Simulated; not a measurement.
The system is La3PbC.

```
CELL_PARAMETERS angstrom
5.23917 0.00000 0.00000
0.00000 5.23917 0.00000
0.00000 0.00000 5.23917
ATOMIC_POSITIONS crystal
Pb 0.00000 0.00000 0.00000
La 0.50000 0.50000 0.00000
La 0.00000 0.50000 0.50000
La 0.50000 0.00000 0.50000
C 0.50000 0.50000 0.50000
```

The cell comes from a database or a generator and needn't be the stable form of this composition.

```yaml
Program: an electronic-structure code
Task: single point
Functional: PBE
Potentials_or_basis: built-in PAW
Cutoff: "420 eV (not typed: the program's choice for these potentials)"
k_mesh: 5 × 5 × 5
Occupations: fermi-dirac, width 0.05 eV
Spin: no spin polarisation
```

On this cell: pressure 0.1 GPa; largest force zero by symmetry; band gap on the k mesh none (metal or under the smearing width).

The same run follows on a disturbed copy (atoms moved at random, drawn with an rms of 0.05 Å):

```xyz
5
Lattice="5.2392 0.0000 0.0000 0.0000 5.2392 0.0000 0.0000 0.0000 5.2392" Properties=species:S:1:pos:R:3 pbc="T T T"
Pb   -0.0547    0.0331    0.0310
La    2.5863    2.6284    0.0463
La    0.0140    2.6325    2.6336
La    2.6621    0.0211    2.6029
C     2.6142    2.6431    2.6268
```

Problem. What changes?

Solution. The energy (extrapolated to zero smearing) moves by +3.6 meV/atom; pressure 0.2 GPa; largest force 0.298 eV/Å; band gap on the k mesh none (metal or under the smearing width).

Forces in eV/Å, atoms in the order of the input:
```
Pb   0.139 -0.041 -0.050
La   0.094  0.056 -0.277
La  -0.094  0.043  0.102
La  -0.141 -0.045  0.199
C    0.002 -0.013  0.026
```

Stress tensor (GPa, compression positive):
```
 0.17  0.00 -0.05
 0.00  0.11  0.00
-0.05  0.00  0.23
```

Cost: of two timed runs behind this (PBE single point; inputs of 5 atoms), the shorter took 2 s of wall time and the longer 23 s, on 2 threads of Arm Neoverse V1. Launch command: `dft run input.yaml --threads 2 --pin off --max-ram 5120MiB --backend cpu --events-out ev --progress --plain --runs-dir out`. The hosts were shared with other jobs. The program was a development build.
